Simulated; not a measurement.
# Al3Cu2: tests of the settings, part 2 of 2

The task, for Al3Cu2: test the length of the Broyden history, then see how the mixing preconditioner moves the results.

DFT PBEsol, scalar-relativistic, plane waves, PAW.

## (8) Mixing preconditioner: none

File input.yaml:

```yaml
crystal:
  lattice:
    - [4.0919516368, 0.0, 0.0]
    - [-2.0459758184, 3.5437340685, 0.0]
    - [0.0, 0.0, 4.9927787]
  atoms:
    - { symbol: Al, position: [0.0, 0.0, 0.0] }
    - { symbol: Al, position: [0.3333333333, 0.6666666667, 0.34992535] }
    - { symbol: Al, position: [0.6666666667, 0.3333333333, 0.65007465] }
    - { symbol: Cu, position: [0.3333333333, 0.6666666667, 0.83951213] }
    - { symbol: Cu, position: [0.6666666667, 0.3333333333, 0.16048787] }
basis:
  ecutwfc: 420
kpoints:
  mp_grid: { grid: [12, 12, 8] }
hamiltonian:
  xc: pbesol
scf:
  occupations: { method: gaussian, width: 0.1 }
  mixing: { preconditioner: none }
  max_iter: 120
  lower_state_search: "off"
  initial_density: { chi_scale: 0, normalization: atom }
output:
  forces: true
  stress: true
  eigenvalues: true
```

Command:

```console
> dft run input.yaml --threads 1 --pin off --max-ram 2560MiB --backend cpu --events-out ev --progress --plain --runs-dir out
```

The log of the run (excerpt; [...] marks lines left out):

```text
Warning: RAYON_NUM_THREADS=1 ignored (pool sized by the plan → 1); use --threads N
[...]
Pseudopotentials: kind: paw
Pseudopotential: Al, paw, valence charge 3, recommended cutoff 420 eV (normal), Al.paw
Pseudopotential: Cu, paw, valence charge 19, recommended cutoff 420 eV (normal), Cu.paw
Functional definition: PBEsol
[...]
Crystal: 5 atoms, lattice volume = 72.399 Å³
Basis set: ecut = 420 eV, 1397 PW (Γ), exchange–correlation on 60×60×72 points (8 copies of the dense FFT grid, shifted against one another)
Bands: 29, of which v1, the nominal top of the filled ones, is band 24 counted from 1 (23 counted from 0)
Symmetry: 12 space group operations
Space group: P-3m1 (ITA 164), of the structure as read, at distance tolerance 4.2e-5 Å
k-points: 131 of 1152
[...]
SCF iter   1: F=—  HF=-14757.175451 eV  |F-HF|=—  |Δ(HF+E_count)|=         —  Δρ=2.93e-1  dr2=4.30e1  ethr=3.10e-3  ⟨swp⟩=6.2  Hψ=16726  notcnv=0
[...]
SCF iter  11: F=-14752.040272 eV  HF=-14752.040272 eV  |F-HF|=1.88e-8  |Δ(HF+E_count)|=   7.34e-7  Δρ=6.32e-6  dr2=1.85e-8  ethr=2.13e-10  ⟨swp⟩=8.7  Hψ=18452  notcnv=0
[...]
SCF converged after 11 iterations
Free energy (F): -14752.040272 eV
[...]
E sigma→0 (E₀):  -14752.036825 eV
Entropy (-TS):   -0.006895 eV (-1.379 meV/atom)
Fermi energy:    11.264840 eV
[...]
--- Forces (eV/Å), atoms counted from 1 ---
  atom   1  Al    -0.00000000    -0.00000000     0.00000000
  atom   2  Al     0.00000000    -0.00000000     0.02719929
  atom   3  Al    -0.00000000     0.00000000    -0.02719929
  atom   4  Cu     0.00000000    -0.00000000     0.06212886
  atom   5  Cu     0.00000000     0.00000000    -0.06212886
[...]
--- Stress (GPa, compression-positive) ---
        0.299953       0.000000      -0.000000
        0.000000       0.299953      -0.000000
       -0.000000       0.000000      -0.201410
  P = ⅓ Tr σ = 0.1328 GPa (1.328 kbar)
--- Band table (eV; the first three rows and the last of 131) ---
[...]
```

Wall time 39 s (1 thread of AMD EPYC (Zen 3), shared host); peak memory 0.48 GiB.

This run gives -2950.4074 eV/atom at zero smearing, pressure 0.13 GPa, largest force 0.062 eV/Å and no gap on the mesh.

## (9) Mixing preconditioner: kerker-dos

input.yaml, as its differences from that of step 8:

```diff
@@ -19,3 +19,3 @@
   occupations: { method: gaussian, width: 0.1 }
-  mixing: { preconditioner: none }
+  mixing: { preconditioner: kerker_dos }
   max_iter: 120
```

Command:

```console
> dft run input.yaml --threads 1 --pin off --max-ram 2560MiB --backend cpu --events-out ev --progress --plain --runs-dir out
```

The log of the run (excerpt; [...] marks lines left out):

```text
Warning: RAYON_NUM_THREADS=1 ignored (pool sized by the plan → 1); use --threads N
[...]
[... 4 set-up lines as earlier in the session ...]
[...]
Crystal: 5 atoms, lattice volume = 72.399 Å³
Basis set: ecut = 420 eV, 1397 PW (Γ), exchange–correlation on 60×60×72 points (8 copies of the dense FFT grid, shifted against one another)
Bands: 29, of which v1, the nominal top of the filled ones, is band 24 counted from 1 (23 counted from 0)
[... 2 set-up lines as earlier in the session ...]
k-points: 131 of 1152
[...]
SCF iter   1: F=—  HF=-14757.175451 eV  |F-HF|=—  |Δ(HF+E_count)|=         —  Δρ=2.93e-1  dr2=4.30e1  ethr=3.10e-3  ⟨swp⟩=6.2  Hψ=16726  notcnv=0
[...]
SCF iter  11: F=-14752.040272 eV  HF=-14752.040272 eV  |F-HF|=8.45e-9  |Δ(HF+E_count)|=   4.85e-7  Δρ=2.84e-6  dr2=1.08e-8  ethr=2.13e-10  ⟨swp⟩=8.4  Hψ=17741  notcnv=0
[...]
SCF converged after 11 iterations
Free energy (F): -14752.040272 eV
[...]
E sigma→0 (E₀):  -14752.036825 eV
Entropy (-TS):   -0.006894 eV (-1.379 meV/atom)
Fermi energy:    11.264860 eV
[...]
--- Forces (eV/Å), atoms counted from 1 ---
  atom   1  Al     0.00000000    -0.00000000     0.00000000
  atom   2  Al     0.00000000    -0.00000000     0.02718518
  atom   3  Al     0.00000000     0.00000000    -0.02718518
  atom   4  Cu     0.00000000    -0.00000000     0.06213787
  atom   5  Cu    -0.00000000     0.00000000    -0.06213787
[...]
--- Stress (GPa, compression-positive) ---
        0.299572       0.000000      -0.000000
        0.000000       0.299572      -0.000000
       -0.000000       0.000000      -0.201778
  P = ⅓ Tr σ = 0.1325 GPa (1.325 kbar)
--- Band table (eV; the first three rows and the last of 131) ---
[...]
```

Wall time 38 s (1 thread of AMD EPYC (Zen 3), shared host); peak memory 0.48 GiB.

Read-out: -2950.4074 eV/atom at zero smearing, pressure 0.13 GPa, largest force 0.062 eV/Å and no gap on the mesh.

## (10) Mixing preconditioner: ldos

input.yaml, as its differences from that of step 9:

```diff
@@ -19,3 +19,3 @@
   occupations: { method: gaussian, width: 0.1 }
-  mixing: { preconditioner: kerker_dos }
+  mixing: { preconditioner: ldos }
   max_iter: 120
```

Command:

```console
> dft run input.yaml --threads 1 --pin off --max-ram 2560MiB --backend cpu --events-out ev --progress --plain --runs-dir out
```

The log of the run (excerpt; [...] marks lines left out):

```text
Warning: RAYON_NUM_THREADS=1 ignored (pool sized by the plan → 1); use --threads N
[...]
[... 4 set-up lines as earlier in the session ...]
[...]
Crystal: 5 atoms, lattice volume = 72.399 Å³
Basis set: ecut = 420 eV, 1397 PW (Γ), exchange–correlation on 60×60×72 points (8 copies of the dense FFT grid, shifted against one another)
Bands: 29, of which v1, the nominal top of the filled ones, is band 24 counted from 1 (23 counted from 0)
[... 2 set-up lines as earlier in the session ...]
k-points: 131 of 1152
[...]
SCF iter   1: F=—  HF=-14757.175451 eV  |F-HF|=—  |Δ(HF+E_count)|=         —  Δρ=2.93e-1  dr2=4.30e1  ethr=3.10e-3  ⟨swp⟩=6.2  Hψ=16726  notcnv=0
[...]
SCF iter   8: F=-14752.040272 eV  HF=-14752.040272 eV  |F-HF|=6.21e-8  |Δ(HF+E_count)|=   1.43e-6  Δρ=1.21e-5  dr2=6.90e-8  ethr=2.13e-10  ⟨swp⟩=8.7  Hψ=20831  notcnv=0
[...]
SCF converged after 8 iterations
Free energy (F): -14752.040272 eV
[...]
E sigma→0 (E₀):  -14752.036825 eV
Entropy (-TS):   -0.006894 eV (-1.379 meV/atom)
Fermi energy:    11.264882 eV
[...]
--- Forces (eV/Å), atoms counted from 1 ---
  atom   1  Al     0.00000000    -0.00000000     0.00000000
  atom   2  Al    -0.00000000    -0.00000000     0.02721678
  atom   3  Al    -0.00000000     0.00000000    -0.02721678
  atom   4  Cu     0.00000000    -0.00000000     0.06211444
  atom   5  Cu    -0.00000000     0.00000000    -0.06211444
[...]
--- Stress (GPa, compression-positive) ---
        0.299395       0.000000      -0.000000
        0.000000       0.299395       0.000000
       -0.000000      -0.000000      -0.202224
  P = ⅓ Tr σ = 0.1322 GPa (1.322 kbar)
--- Band table (eV; the first three rows and the last of 131) ---
[...]
```

It took 35 s on 1 thread of AMD EPYC (Zen 3), shared host; peak memory 0.48 GiB.

Result: -2950.4074 eV/atom at zero smearing, pressure 0.13 GPa, largest force 0.062 eV/Å and no gap on the mesh.

## (11) Mixing preconditioner set to local-kerker

input.yaml, as its differences from that of step 10:

```diff
@@ -19,3 +19,3 @@
   occupations: { method: gaussian, width: 0.1 }
-  mixing: { preconditioner: ldos }
+  mixing: { preconditioner: local_kerker }
   max_iter: 120
```

Command:

```console
> dft run input.yaml --threads 1 --pin off --max-ram 2560MiB --backend cpu --events-out ev --progress --plain --runs-dir out
```

The log of the run (excerpt; [...] marks lines left out):

```text
Warning: RAYON_NUM_THREADS=1 ignored (pool sized by the plan → 1); use --threads N
[...]
[... 4 set-up lines as earlier in the session ...]
[...]
Crystal: 5 atoms, lattice volume = 72.399 Å³
Basis set: ecut = 420 eV, 1397 PW (Γ), exchange–correlation on 60×60×72 points (8 copies of the dense FFT grid, shifted against one another)
Bands: 29, of which v1, the nominal top of the filled ones, is band 24 counted from 1 (23 counted from 0)
[... 2 set-up lines as earlier in the session ...]
k-points: 131 of 1152
[...]
SCF iter   1: F=—  HF=-14757.175451 eV  |F-HF|=—  |Δ(HF+E_count)|=         —  Δρ=2.93e-1  dr2=4.30e1  ethr=3.10e-3  ⟨swp⟩=6.2  Hψ=16726  notcnv=0
[...]
SCF iter  11: F=-14752.040272 eV  HF=-14752.040272 eV  |F-HF|=2.35e-8  |Δ(HF+E_count)|=   3.72e-8  Δρ=8.67e-6  dr2=3.99e-8  ethr=2.13e-10  ⟨swp⟩=7.1  Hψ=16574  notcnv=0
[...]
SCF converged after 11 iterations
Free energy (F): -14752.040272 eV
[...]
E sigma→0 (E₀):  -14752.036825 eV
Entropy (-TS):   -0.006894 eV (-1.379 meV/atom)
Fermi energy:    11.264851 eV
[...]
--- Forces (eV/Å), atoms counted from 1 ---
  atom   1  Al     0.00000000    -0.00000000     0.00000000
  atom   2  Al    -0.00000000    -0.00000000     0.02724946
  atom   3  Al    -0.00000000     0.00000000    -0.02724946
  atom   4  Cu     0.00000000    -0.00000000     0.06209598
  atom   5  Cu     0.00000000     0.00000000    -0.06209598
[...]
--- Stress (GPa, compression-positive) ---
        0.299543       0.000000      -0.000000
        0.000000       0.299543      -0.000000
       -0.000000      -0.000000      -0.202087
  P = ⅓ Tr σ = 0.1323 GPa (1.323 kbar)
--- Band table (eV; the first three rows and the last of 131) ---
[...]
```

Run time: 39 s. Hardware: 1 thread of AMD EPYC (Zen 3), shared host; peak memory 0.48 GiB.

Read-out: -2950.4074 eV/atom at zero smearing, pressure 0.13 GPa, largest force 0.062 eV/Å and no gap on the mesh.

## (12) What the mixing preconditioner changes

All start from plain superposed atomic densities.

```csv
mixing preconditioner,converged,SCF cycles,energy above the lowest (meV/atom),CPU time
none,yes,11,0.00,39 s
kerker-dos,yes,11,0.00,38 s
ldos,yes,8,0.00,35 s
local-kerker,yes,11,0.00,39 s
```

The times were taken beside other jobs on the same host; read them as orders of magnitude.

Residual dr2 (eV) at cycles 1, 3, 5 and 9:

```csv
mixing preconditioner,1,3,5,9
none,4.3e+01,1.4e+01,7.5e-02,8.5e-05
kerker-dos,4.3e+01,4.8e-01,1.0e-01,1.9e-05
ldos,4.3e+01,1.8e+00,3.3e-03,done
local-kerker,4.3e+01,2.2e-01,1.3e-01,2.2e-06
```

## (13) Outcome

What follows sums up all 2 parts.

| quantity | value |
| --- | --- |
| fewest cycles, length of the Broyden history | 13 with 8 and 16 |
| fewest cycles, mixing preconditioner | 8 with ldos |

**Reading.** Cycles by length of the Broyden history: 13 for 8 and 16, up to 16 for 2. The converged energies agree, as they must where the state is the same. For the mixing preconditioner, the fewest cycles, 8, come with ldos; the most, 11, with none, kerker-dos and local-kerker.
